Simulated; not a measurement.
# LiAl2O3: a trial structure relaxed, part 3 of 4

Where does this trial cell of LiAl2O3 go when cell and atoms are let free?

DFT PBE, scalar-relativistic, plane waves, PAW.

## (6) Full relaxation

The end of the coarse run is made exact in the group found at a tolerance of 0.06 Å and reduced to its primitive cell.

File input.yaml:

```yaml
crystal:
  lattice:
    - [2.4348920262, 1.4057855668, 2.6282209574]
    - [-2.4348920262, 1.4057855668, 2.6282209574]
    - [0.0, -2.8115711336, 2.6282209574]
  atoms:
    - { symbol: Li, position: [0.0, 0.0, 0.0] }
    - { symbol: Al, position: [0.3241691351, 0.3241691351, 0.3241691351] }
    - { symbol: Al, position: [0.6758308649, 0.6758308649, 0.6758308649] }
    - { symbol: O, position: [0.1811404438, 0.8188595562, 0.5] }
    - { symbol: O, position: [0.5, 0.1811404438, 0.8188595562] }
    - { symbol: O, position: [0.8188595562, 0.5, 0.1811404438] }
basis:
  ecutwfc: 420
kpoints:
  mp_grid: { grid: [12, 12, 12] }
hamiltonian:
  xc: pbe
scf:
  occupations: { method: gaussian, width: 0.1 }
output:
  forces: true
  stress: true
  eigenvalues: true
relax:
  adjacent_minimum: "off"
  f_tol: 0.01
  max_steps: 80
  cell: { stress_tol: 0.05 }
```

Launch:

```console
> dft run input.yaml --threads 1 --pin off --max-ram 2560MiB --backend cpu --events-out ev --progress --plain --runs-dir out
```

Log:

```text
Warning: RAYON_NUM_THREADS=1 ignored (pool sized by the plan → 1); use --threads N
Engine: dft, x86_64-unknown-linux-gnu
Pseudopotentials: kind: paw
Pseudopotential: Li, paw, valence charge 3, recommended cutoff 420 eV (normal), Li.paw
Pseudopotential: Al, paw, valence charge 3, recommended cutoff 420 eV (normal), Al.paw
Pseudopotential: O, paw, valence charge 6, recommended cutoff 420 eV (normal), O.paw
Functional definition: PBE
  parameter kappa = 0.804
  parameter beta = 0.06672455060314922
  exchange = pbe_x(kappa = kappa, mu = beta*pi^2/3)
  correlation = pbe_c(beta = beta)
Crystal: 6 atoms, lattice volume = 53.977 Å³
Basis set: ecut = 420 eV, 1059 PW (Γ), exchange–correlation on 54×54×54 points (8 copies of the dense FFT grid, shifted against one another)
Bands: 20, of which v1, the nominal top of the filled ones, is band 14 counted from 1 (13 counted from 0)
Symmetry: 6 space group operations
Space group: R32 (ITA 155), of the structure as read, at distance tolerance 3.8e-5 Å
k-points: 189 of 1728 (time reversal used)
Non-local potential: Li, projectors of the file, l = 0: 3, l = 1: 2, l = 2: 1
Non-local potential: Al, projectors of the file, l = 0: 2, l = 1: 2, l = 2: 1
Non-local potential: O, projectors of the file, l = 0: 2, l = 1: 2, l = 2: 1
PAW form: soft (Blöchl's): semilocal exchange-correlation on the pseudo side does not see the compensation charge
PAW one-centre angular grid: Li, 110 points (default); XC on 64 Gauss nodes
PAW one-centre angular grid: Al, 110 points (default); XC on 64 Gauss nodes
PAW one-centre angular grid: O, 110 points (default); XC on 64 Gauss nodes
Initial density: superposition of atomic densities (neutral atoms: chi_scale 0, normalization atom), corrected by the library's trained network
Initial wavefunctions: pseudopotential atomic-orbital guess
Functional: x = pbe(κ = 0.804, μ = 0.2195149727645171), c = pbe(β = 0.06672455060314922)
SCF iter   1: F=—  HF=-2985.743064 eV  |F-HF|=—  |Δ(HF+E_count)|=         —  Δρ=8.63e-3  dr2=3.96e-2  ethr=1.77e-3  ⟨swp⟩=5.9  Hψ=20763  notcnv=0
preconditioner: auto → Kerker (q_TF=auto, 2.431 Å⁻¹)  [metal: Δε(μ)=0.002 eV  Ē_g=14.913 eV  σ=0.100 eV  W_gap=0.01  n_scr=14 (ndim 8)  ℏωp=25.3 eV  f_vac=0.000  D(μ)=1.31/eV (n_scr^D=6)]
SCF iter   2: F=—  HF=-2985.734963 eV  |F-HF|=—  |Δ(HF+E_count)|=   8.10e-3  Δρ=3.34e-3  dr2=4.53e-3  ethr=1.47e-4  ⟨swp⟩=2.1  Hψ=6777  notcnv=0  defer=5
SCF iter   3: F=—  HF=-2985.734853 eV  |F-HF|=—  |Δ(HF+E_count)|=   1.10e-4  Δρ=1.76e-3  dr2=1.62e-3  ethr=1.68e-5  ⟨swp⟩=1.0  Hψ=3529  notcnv=0  defer=5
SCF iter   4: F=—  HF=-2985.734671 eV  |F-HF|=—  |Δ(HF+E_count)|=   1.81e-4  Δρ=2.76e-4  dr2=2.67e-5  ethr=5.99e-6  ⟨swp⟩=2.0  Hψ=5193  notcnv=0  defer=5
SCF iter   5: F=—  HF=-2985.734668 eV  |F-HF|=—  |Δ(HF+E_count)|=   3.62e-6  Δρ=3.77e-5  dr2=7.27e-7  ethr=9.90e-8  ⟨swp⟩=2.5  Hψ=5913  notcnv=0  defer=5
SCF iter   6: F=-2985.734668 eV  HF=-2985.734668 eV  |F-HF|=8.77e-9  |Δ(HF+E_count)|=   2.03e-7  Δρ=9.55e-6  dr2=6.67e-8  ethr=3.70e-10  ⟨swp⟩=8.1  Hψ=18752  notcnv=0
SCF 1 converged in 6 iterations: F = -2985.734668 eV  dr2 = 6.67e-8
relax step   1: F+E_penalty+E_count = -2985.73466790 eV  Δ(F+E_penalty+E_count) = +0.000e0 eV  max|allowed force component| = 1.351e-2 eV/Å  Δτ_max = 0.0000 Å  P = -0.166 GPa  Ω = 53.977 Å³  (6 SCF iters, dr2 threshold 1.00e-7 eV, accepted)
Crystal: 6 atoms, lattice volume = 53.981 Å³
Initial density: handed on by an earlier stage of this run
Initial wavefunctions: those handed on with the density
iter 1 solved again at ethr=7.48e-8 eV; its pass at ethr=3.10e-3 eV (dr2=2.02e-5 eV) is discarded
SCF iter   1: F=—  HF=-2985.734769 eV  |F-HF|=—  |Δ(HF+E_count)|=         —  Δρ=3.89e-4  dr2=2.35e-5  ethr=7.48e-8  ⟨swp⟩=2.2  Hψ=20365  notcnv=0
preconditioner: auto → Kerker (q_TF=auto, 2.431 Å⁻¹)  [metal: Δε(μ)=0.023 eV  Ē_g=14.981 eV  σ=0.100 eV  W_gap=0.13  n_scr=14 (ndim 8)  ℏωp=25.3 eV  f_vac=0.000  D(μ)=1.33/eV (n_scr^D=6)]
SCF iter   2: F=—  HF=-2985.734756 eV  |F-HF|=—  |Δ(HF+E_count)|=   1.29e-5  Δρ=1.90e-4  dr2=4.95e-6  ethr=7.48e-8  ⟨swp⟩=2.1  Hψ=6027  notcnv=0
SCF iter   3: F=—  HF=-2985.734755 eV  |F-HF|=—  |Δ(HF+E_count)|=   9.72e-7  Δρ=4.67e-5  dr2=8.21e-7  ethr=1.83e-8  ⟨swp⟩=1.7  Hψ=5254  notcnv=0
SCF iter   4: F=-2985.734755 eV  HF=-2985.734755 eV  |F-HF|=3.09e-8  |Δ(HF+E_count)|=   1.93e-7  Δρ=1.12e-5  dr2=8.27e-8  ethr=2.22e-9  ⟨swp⟩=4.5  Hψ=12118  notcnv=0
SCF 2 converged in 4 iterations: F = -2985.734755 eV  dr2 = 8.27e-8
relax step   2: F+E_penalty+E_count = -2985.73475511 eV  Δ(F+E_penalty+E_count) = -8.721e-5 eV  max|allowed force component| = 1.666e-2 eV/Å  Δτ_max = 0.0003 Å  P = -0.063 GPa  Ω = 53.981 Å³  energy of the carried Pulay correction = -1.673e-5 eV  (4 SCF iters, dr2 threshold 6.00e-7 eV, accepted)
Crystal: 6 atoms, lattice volume = 53.962 Å³
iter 1 solved again at ethr=8.98e-9 eV; its pass at ethr=3.10e-3 eV (dr2=2.42e-6 eV) is discarded
SCF iter   1: F=—  HF=-2985.734936 eV  |F-HF|=—  |Δ(HF+E_count)|=         —  Δρ=1.55e-4  dr2=3.23e-6  ethr=8.98e-9  ⟨swp⟩=2.4  Hψ=20396  notcnv=0
preconditioner: auto → Kerker (q_TF=auto, 2.431 Å⁻¹)  [metal: Δε(μ)=0.022 eV  Ē_g=14.984 eV  σ=0.100 eV  W_gap=0.12  n_scr=14 (ndim 8)  ℏωp=25.3 eV  f_vac=0.000  D(μ)=1.33/eV (n_scr^D=6)]
SCF iter   2: F=—  HF=-2985.734927 eV  |F-HF|=—  |Δ(HF+E_count)|=   9.33e-6  Δρ=8.07e-5  dr2=1.03e-6  ethr=8.98e-9  ⟨swp⟩=2.5  Hψ=6333  notcnv=0
SCF iter   3: F=-2985.734927 eV  HF=-2985.734927 eV  |F-HF|=1.66e-8  |Δ(HF+E_count)|=   2.43e-7  Δρ=7.37e-6  dr2=3.62e-8  ethr=6.93e-10  ⟨swp⟩=2.4  Hψ=13360  notcnv=0
SCF 3 converged in 3 iterations: F = -2985.734927 eV  dr2 = 3.62e-8
relax step   3: F+E_penalty+E_count = -2985.73492671 eV  Δ(F+E_penalty+E_count) = -1.716e-4 eV  max|allowed force component| = 1.592e-2 eV/Å  Δτ_max = 0.0004 Å  P = -0.047 GPa  Ω = 53.962 Å³  energy of the carried Pulay correction = +6.496e-5 eV  (3 SCF iters, dr2 threshold 1.87e-7 eV, accepted)
Crystal: 6 atoms, lattice volume = 53.964 Å³
iter 1 solved again at ethr=5.24e-8 eV; its pass at ethr=3.10e-3 eV (dr2=1.41e-5 eV) is discarded
SCF iter   1: F=—  HF=-2985.734961 eV  |F-HF|=—  |Δ(HF+E_count)|=         —  Δρ=1.52e-4  dr2=1.46e-5  ethr=5.24e-8  ⟨swp⟩=1.5  Hψ=17464  notcnv=0
preconditioner: auto → Kerker (q_TF=auto, 2.431 Å⁻¹)  [metal: Δε(μ)=0.023 eV  Ē_g=14.985 eV  σ=0.100 eV  W_gap=0.13  n_scr=14 (ndim 8)  ℏωp=25.3 eV  f_vac=0.000  D(μ)=1.34/eV (n_scr^D=6)]
SCF iter   2: F=—  HF=-2985.734947 eV  |F-HF|=—  |Δ(HF+E_count)|=   1.32e-5  Δρ=8.91e-5  dr2=6.10e-6  ethr=5.24e-8  ⟨swp⟩=1.0  Hψ=3780  notcnv=0
SCF iter   3: F=—  HF=-2985.734945 eV  |F-HF|=—  |Δ(HF+E_count)|=   1.90e-6  Δρ=2.70e-5  dr2=3.80e-7  ethr=2.26e-8  ⟨swp⟩=2.1  Hψ=5513  notcnv=0
SCF iter   4: F=—  HF=-2985.734945 eV  |F-HF|=—  |Δ(HF+E_count)|=   1.05e-7  Δρ=9.51e-6  dr2=5.29e-8  ethr=1.41e-9  ⟨swp⟩=2.3  Hψ=5584  notcnv=0
SCF iter   5: F=-2985.734945 eV  HF=-2985.734945 eV  |F-HF|=1.29e-9  |Δ(HF+E_count)|=   1.06e-8  Δρ=2.34e-6  dr2=4.12e-9  ethr=5.86e-11  ⟨swp⟩=4.1  Hψ=11441  notcnv=0
SCF 4 converged in 5 iterations: F = -2985.734945 eV  dr2 = 4.12e-9
relax step   4: F+E_penalty+E_count = -2985.73494532 eV  Δ(F+E_penalty+E_count) = -1.861e-5 eV  max|allowed force component| = 1.981e-2 eV/Å  Δτ_max = 0.0014 Å  P = -0.026 GPa  Ω = 53.964 Å³  energy of the carried Pulay correction = +5.608e-5 eV  (5 SCF iters, dr2 threshold 1.58e-8 eV, accepted)
Crystal: 6 atoms, lattice volume = 53.956 Å³
iter 1 solved again at ethr=1.14e-8 eV; its pass at ethr=3.10e-3 eV (dr2=3.08e-6 eV) is discarded
SCF iter   1: F=—  HF=-2985.735022 eV  |F-HF|=—  |Δ(HF+E_count)|=         —  Δρ=7.21e-5  dr2=3.43e-6  ethr=1.14e-8  ⟨swp⟩=2.2  Hψ=19137  notcnv=0
preconditioner: auto → Kerker (q_TF=auto, 2.431 Å⁻¹)  [metal: Δε(μ)=0.023 eV  Ē_g=14.987 eV  σ=0.100 eV  W_gap=0.13  n_scr=14 (ndim 8)  ℏωp=25.3 eV  f_vac=0.000  D(μ)=1.34/eV (n_scr^D=6)]
SCF iter   2: F=—  HF=-2985.735013 eV  |F-HF|=—  |Δ(HF+E_count)|=   9.54e-6  Δρ=4.21e-5  dr2=1.31e-6  ethr=1.14e-8  ⟨swp⟩=2.5  Hψ=6340  notcnv=0
SCF iter   3: F=—  HF=-2985.735012 eV  |F-HF|=—  |Δ(HF+E_count)|=   3.96e-7  Δρ=1.76e-5  dr2=1.62e-7  ethr=4.83e-9  ⟨swp⟩=2.1  Hψ=5480  notcnv=0
SCF iter   4: F=-2985.735012 eV  HF=-2985.735012 eV  |F-HF|=6.80e-9  |Δ(HF+E_count)|=   4.66e-8  Δρ=4.17e-6  dr2=1.45e-8  ethr=9.09e-11  ⟨swp⟩=2.9  Hψ=13758  notcnv=0
SCF 5 converged in 4 iterations: F = -2985.735012 eV  dr2 = 1.45e-8
relax step   5: F+E_penalty+E_count = -2985.73501213 eV  Δ(F+E_penalty+E_count) = -6.682e-5 eV  max|allowed force component| = 1.414e-2 eV/Å  Δτ_max = 0.0010 Å  P = +0.006 GPa  Ω = 53.956 Å³  energy of the carried Pulay correction = +9.005e-5 eV  (4 SCF iters, dr2 threshold 2.45e-8 eV, accepted)
Crystal: 6 atoms, lattice volume = 53.957 Å³
iter 1 solved again at ethr=5.72e-9 eV; its pass at ethr=3.10e-3 eV (dr2=1.54e-6 eV) is discarded
SCF iter   1: F=—  HF=-2985.735017 eV  |F-HF|=—  |Δ(HF+E_count)|=         —  Δρ=1.16e-4  dr2=1.57e-6  ethr=5.72e-9  ⟨swp⟩=2.1  Hψ=19870  notcnv=0
preconditioner: auto → Kerker (q_TF=auto, 2.431 Å⁻¹)  [metal: Δε(μ)=0.023 eV  Ē_g=14.987 eV  σ=0.100 eV  W_gap=0.13  n_scr=14 (ndim 8)  ℏωp=25.3 eV  f_vac=0.000  D(μ)=1.33/eV (n_scr^D=6)]
SCF iter   2: F=—  HF=-2985.735014 eV  |F-HF|=—  |Δ(HF+E_count)|=   2.93e-6  Δρ=6.22e-5  dr2=5.16e-7  ethr=5.72e-9  ⟨swp⟩=2.8  Hψ=6312  notcnv=0
SCF iter   3: F=—  HF=-2985.735014 eV  |F-HF|=—  |Δ(HF+E_count)|=   1.12e-7  Δρ=8.60e-6  dr2=2.81e-8  ethr=1.91e-9  ⟨swp⟩=1.0  Hψ=3788  notcnv=0
SCF iter   4: F=-2985.735014 eV  HF=-2985.735014 eV  |F-HF|=1.55e-9  |Δ(HF+E_count)|=   1.72e-9  Δρ=3.34e-6  dr2=5.04e-9  ethr=4.63e-11  ⟨swp⟩=4.0  Hψ=11233  notcnv=0
SCF 6 converged in 4 iterations: F = -2985.735014 eV  dr2 = 5.04e-9
relax step   6: F+E_penalty+E_count = -2985.73501372 eV  Δ(F+E_penalty+E_count) = -1.584e-6 eV  max|allowed force component| = 1.282e-2 eV/Å  Δτ_max = 0.0019 Å  P = +0.005 GPa  Ω = 53.957 Å³  energy of the carried Pulay correction = +8.568e-5 eV  (4 SCF iters, dr2 threshold 1.25e-8 eV, accepted)
Crystal: 6 atoms, lattice volume = 53.969 Å³
iter 1 solved again at ethr=6.54e-8 eV; its pass at ethr=3.10e-3 eV (dr2=1.76e-5 eV) is discarded
SCF iter   1: F=—  HF=-2985.735003 eV  |F-HF|=—  |Δ(HF+E_count)|=         —  Δρ=1.70e-4  dr2=1.84e-5  ethr=6.54e-8  ⟨swp⟩=1.7  Hψ=17557  notcnv=0
preconditioner: auto → Kerker (q_TF=auto, 2.431 Å⁻¹)  [metal: Δε(μ)=0.025 eV  Ē_g=14.986 eV  σ=0.100 eV  W_gap=0.14  n_scr=14 (ndim 8)  ℏωp=25.3 eV  f_vac=0.000  D(μ)=1.34/eV (n_scr^D=6)]
SCF iter   2: F=—  HF=-2985.734996 eV  |F-HF|=—  |Δ(HF+E_count)|=   7.03e-6  Δρ=1.01e-4  dr2=7.76e-6  ethr=6.54e-8  ⟨swp⟩=1.0  Hψ=3780  notcnv=0
SCF iter   3: F=—  HF=-2985.734992 eV  |F-HF|=—  |Δ(HF+E_count)|=   3.62e-6  Δρ=1.96e-5  dr2=2.21e-7  ethr=2.87e-8  ⟨swp⟩=2.1  Hψ=5540  notcnv=0
SCF iter   4: F=—  HF=-2985.734992 eV  |F-HF|=—  |Δ(HF+E_count)|=   4.37e-8  Δρ=1.33e-5  dr2=7.97e-8  ethr=8.18e-10  ⟨swp⟩=2.1  Hψ=5522  notcnv=0
SCF iter   5: F=-2985.734992 eV  HF=-2985.734992 eV  |F-HF|=1.48e-9  |Δ(HF+E_count)|=   2.01e-8  Δρ=3.14e-6  dr2=5.81e-9  ethr=3.81e-11  ⟨swp⟩=2.8  Hψ=13872  notcnv=0
SCF 7 converged in 5 iterations: F = -2985.734992 eV  dr2 = 5.81e-9
relax step   7: F+E_penalty+E_count = -2985.73499183 eV  Δ(F+E_penalty+E_count) = +2.189e-5 eV  max|allowed force component| = 2.230e-4 eV/Å  Δτ_max = 0.0015 Å  P = +0.005 GPa  Ω = 53.969 Å³  energy of the carried Pulay correction = +3.563e-5 eV  (5 SCF iters, dr2 threshold 1.03e-8 eV, accepted)
Initial wavefunctions: pseudopotential atomic-orbital guess (no wavefunctions were taken with the density)
iter 1 solved again at ethr=6.82e-9 eV; its pass at ethr=3.10e-3 eV (dr2=1.84e-6 eV) is discarded
SCF iter   1: F=—  HF=-2985.734952 eV  |F-HF|=—  |Δ(HF+E_count)|=         —  Δρ=1.22e-5  dr2=1.81e-8  ethr=6.82e-9  ⟨swp⟩=3.1  Hψ=30286  notcnv=0
SCF iter   2: F=—  HF=-2985.734948 eV  |F-HF|=—  |Δ(HF+E_count)|=   4.40e-6  Δρ=6.83e-6  dr2=6.84e-9  ethr=6.71e-11  ⟨swp⟩=2.4  Hψ=6455  notcnv=0
SCF iter   3: F=—  HF=-2985.734948 eV  |F-HF|=—  |Δ(HF+E_count)|=   8.96e-9  Δρ=2.75e-6  dr2=1.96e-9  ethr=2.53e-11  ⟨swp⟩=2.3  Hψ=6203  notcnv=0
SCF iter   4: F=—  HF=-2985.734948 eV  |F-HF|=—  |Δ(HF+E_count)|=   1.44e-9  Δρ=6.22e-7  dr2=3.35e-10  ethr=7.26e-12  ⟨swp⟩=2.3  Hψ=6209  notcnv=0
SCF iter   5: F=—  HF=-2985.734948 eV  |F-HF|=—  |Δ(HF+E_count)|=  6.37e-11  Δρ=2.97e-7  dr2=6.12e-11  ethr=1.24e-12  ⟨swp⟩=2.0  Hψ=6235  notcnv=0
SCF iter   6: F=-2985.734948 eV  HF=-2985.734948 eV  |F-HF|=1.82e-12  |Δ(HF+E_count)|=  5.46e-12  Δρ=5.94e-8  dr2=1.79e-12  ethr=1.00e-12  ⟨swp⟩=4.0  Hψ=10601  notcnv=0
SCF 8 converged in 6 iterations: F = -2985.734948 eV  dr2 = 1.79e-12
relax step   8: F+E_penalty+E_count = -2985.73494793 eV  Δ(F+E_penalty+E_count) = +4.390e-5 eV  max|allowed force component| = 1.971e-4 eV/Å  Δτ_max = 0.0000 Å  P = +0.004 GPa  Ω = 53.969 Å³  stress off target by 8.87e-3 GPa  SCF on the basis re-selected at this cell (its energy is not comparable with the rows above)  (6 SCF iters)
basis re-selected at this cell: Δ(F+E_penalty+E_count) = +4.390e-5 eV, ΔP = -0.000 GPa vs the last step (what re-selecting the basis moved, of the pressure what is left beyond the Pulay correction that the steps carried, after the strain that the cell walked since its last selection, with what the two solves' SCF thresholds leave and, on support functions, any second-order correction that the steps lacked; it is no measure of the basis error at this ecutwfc). This SCF's stress stands 8.87e-3 GPa from its target on what of the cell is left free (relax.cell.stress_tol is 5.00e-2 GPa) and its largest allowed force component is 1.97e-4 eV/Å (relax.f_tol is 1.00e-2 eV/Å): within both
SCF converged after 6 iterations
Free energy (F): -2985.734948 eV
Harris-Foulkes:  -2985.734948 eV  (|F-HF|=1.82e-12)
Internal energy: -2985.728266 eV  (E = F + TS)
E sigma→0 (E₀):  -2985.731607 eV
Entropy (-TS):   -0.006681 eV (-1.114 meV/atom)
Fermi energy:    11.668332 eV
--- Per-component energies (eV) ---
  E_band       = -52.446358
  E_kinetic    = 603.478338
  E_local      = -1110.838826  (includes V_loc(G=0)·N_el)
  E_nonlocal   = 128.790356
  E_hartree    = 406.305197
  E_xc         = -316.033547
  E_vxc        = -360.425167  (∫ρ·V_xc dr)
  E_paw        = -1428.832763  (= ΣΔE_a)
  E_vpaw       = -126.068748  (= ΣTr[D̂ρ^β])
  E_aug_tail   = 0.007321  (compensation charges beyond the density's cutoff)
  E_ewald      = -1268.604342
  E_smearing   = -0.006681  (= −TS)
  E_closure    = 0.000000  (closes the sum)
  Σ components = -2985.734948   (vs F -2985.734948, Δ=0.00e0)
--- Forces (eV/Å), atoms counted from 1 ---
  atom   1  Li     0.00000000    -0.00000000     0.00000000
  atom   2  Al    -0.00000000     0.00000000     0.00019710
  atom   3  Al    -0.00000000     0.00000000    -0.00019710
  atom   4  O      0.00008845    -0.00000000     0.00000000
  atom   5  O     -0.00004423     0.00007660     0.00000000
  atom   6  O     -0.00004423    -0.00007660     0.00000000
  max |Σ_I F_I| component: 2.66e-16 eV/Å
--- Stress (GPa, compression-positive) ---
        0.008865       0.000000       0.000000
        0.000000       0.008865       0.000000
        0.000000       0.000000      -0.004622
  P = ⅓ Tr σ = 0.0044 GPa (0.044 kbar)
--- Band table (eV; the first three rows and the last of 189) ---
  k-point 0: bands = ["-36.3464", "-11.5735", "-9.3529", "-9.3529", "2.5927", "2.7238", "2.7238", "3.1808", "3.7750", "3.7750", "5.6608", "6.0452", "6.0452", "8.8091", "12.5938", "12.5938", "14.1019", "18.6205", "19.1965", "19.7597"]
  k-point 1: bands = ["-36.3463", "-11.5415", "-9.4467", "-9.2949", "2.3417", "2.6089", "2.8487", "3.3265", "3.6949", "4.0594", "5.5810", "5.8549", "6.0242", "9.0632", "12.2746", "12.8760", "14.2925", "18.6405", "19.1093", "19.5030"]
  k-point 2: bands = ["-36.3461", "-11.4474", "-9.5832", "-9.2632", "2.0421", "2.5137", "2.7276", "3.6127", "3.8240", "4.4649", "5.2162", "5.6013", "5.9588", "9.6476", "11.9584", "13.1622", "14.7601", "18.5309", "18.8983", "19.0722"]
  k-point 188: bands = ["-36.3435", "-10.3635", "-9.8105", "-9.8105", "-0.3513", "1.4211", "2.4849", "2.4849", "3.7619", "5.1341", "5.1341", "6.6831", "6.6831", "14.2152", "14.2152", "14.3222", "14.9257", "16.6056", "18.4592", "18.4592"]
--- Relaxed structure (7 steps of the walk, 7 accepted, 1 SCFs on fresh bases) ---
  F+E_penalty+E_count = -2985.73494793 eV   max|allowed force component| = 1.971e-4 eV/Å   (the final SCF, on the basis selected at the relaxed cell)
  cell:  # Å, volume = 53.9688 Å³
    - [2.4363420988635798, 1.4066227666169056, 2.624675622025135]
    - [-2.4363420988635798, 1.4066227666169056, 2.624675622025135]
    - [-1.5787311866341273e-19, -2.813245533233811, 2.624675622025135]
  atoms:
    - { symbol: Li, position: [6.562410004449564e-21, -4.569522754881146e-21, -5.430580750416284e-21] }
    - { symbol: Al, position: [0.3246582923916885, 0.3246582923916885, 0.3246582923916885] }
    - { symbol: Al, position: [0.6753417076083117, 0.6753417076083117, 0.6753417076083117] }
    - { symbol: O, position: [0.18173476862461485, 0.8182652313753851, 0.5] }
    - { symbol: O, position: [0.5, 0.1817347686246148, 0.8182652313753852] }
    - { symbol: O, position: [0.8182652313753851, 0.5, 0.18173476862461468] }
```

It took 4.2 min on 1 thread of Intel Xeon at 2.50GHz (Skylake/Cascade Lake), shared host; peak memory 0.52 GiB.

Relaxation path:

```
step  E - E(step 1) (eV/cell)  largest force component (eV/Å)  pressure (GPa)  volume (Å³)
   1                   0.0000                          0.0135           -0.17        53.98
   2                  -0.0001                          0.0167           -0.06        53.98
   3                  -0.0003                          0.0159           -0.05        53.96
   4                  -0.0003                          0.0198           -0.03        53.96
   5                  -0.0003                          0.0141            0.01        53.96
   6                  -0.0003                          0.0128            0.00        53.96
   7                  -0.0003                          0.0002            0.00        53.97
   8                  -0.0003                          0.0002            0.00        53.97
```

Step 1 is the start. Step 8 repeats the geometry before it on a plane-wave basis chosen anew for that cell, so its energy need not be comparable with the rows above.

Lengths and angles in the start's conventional setting:

|  | before | after | change |
| --- | --- | --- | --- |
| a (Å) | 4.870 | 4.873 | +0.1 % |
| b (Å) | 4.870 | 4.873 | +0.1 % |
| c (Å) | 7.885 | 7.874 | -0.1 % |
| volume (Å³/atom) | 9.00 | 8.99 | 0.0 % |
| shortest distance (Å) | 2.073 | 2.076 | +0.2 % |
| space group (0.01 Å) | R32 | R32 | same |

Forces and stress were held to the start's 6 operations: a distortion of lower symmetry was not tested.

## (7) Variant: chi_scale 0.1

File input.yaml:

```yaml
crystal:
  lattice:
    - [2.4363420989, 1.4066227666, 2.624675622]
    - [-2.4363420989, 1.4066227666, 2.624675622]
    - [0.0, -2.8132455332, 2.624675622]
  atoms:
    - { symbol: Li, position: [0.0, 0.0, 0.0] }
    - { symbol: Al, position: [0.3246582924, 0.3246582924, 0.3246582924] }
    - { symbol: Al, position: [0.6753417076, 0.6753417076, 0.6753417076] }
    - { symbol: O, position: [0.1817347686, 0.8182652314, 0.5] }
    - { symbol: O, position: [0.5, 0.1817347686, 0.8182652314] }
    - { symbol: O, position: [0.8182652314, 0.5, 0.1817347686] }
basis:
  ecutwfc: 420
kpoints:
  mp_grid: { grid: [12, 12, 12] }
hamiltonian:
  xc: pbe
scf:
  occupations: { method: gaussian, width: 0.1 }
  initial_density: { chi_scale: 0.1 }
output:
  forces: true
  eigenvalues: true
  stress: true
```

Launch:

```console
> dft run input.yaml --threads 1 --pin off --max-ram 2560MiB --backend cpu --events-out ev --progress --plain --runs-dir out
```

Log, shortened:

```text
Warning: RAYON_NUM_THREADS=1 ignored (pool sized by the plan → 1); use --threads N
[...]
Pseudopotentials: kind: paw
Pseudopotential: Li, paw, valence charge 3, recommended cutoff 420 eV (normal), Li.paw
Pseudopotential: Al, paw, valence charge 3, recommended cutoff 420 eV (normal), Al.paw
Pseudopotential: O, paw, valence charge 6, recommended cutoff 420 eV (normal), O.paw
Functional definition: PBE
[...]
Crystal: 6 atoms, lattice volume = 53.969 Å³
[...]
  atom   6  O     -0.00004269    -0.00007395     0.00000000
[...]
--- Stress (GPa, compression-positive) ---
        0.009008       0.000000       0.000000
        0.000000       0.009008      -0.000000
        0.000000      -0.000000      -0.004386
  P = ⅓ Tr σ = 0.0045 GPa (0.045 kbar)
--- Band table (eV; the first three rows and the last of 189) ---
  k-point 0: bands = ["-36.3463", "-11.5735", "-9.3529", "-9.3529", "2.5927", "2.7238", "2.7238", "3.1808", "3.7750", "3.7750", "5.6608", "6.0452", "6.0452", "8.8091", "12.5938", "12.5938", "14.1019", "18.6205", "19.1965", "19.7597"]
[...]
```

Run time: 39 s. Hardware: 1 thread of Intel Xeon at 2.50GHz (Skylake/Cascade Lake), shared host; peak memory 0.48 GiB.

```tsv
run	ending	energy change	pressure (GPa)	gap (eV)	force (eV/Å)	cycles	time
step 6	converged	0	0.0	0.00	0.00	-	4.2 min
variant	converged	0.0 meV/atom	0.0	0.00	0.00	8	39 s
```

Same state: the changed start leaves the energy within 0.5 meV/atom.

[end of part 3 of 4]
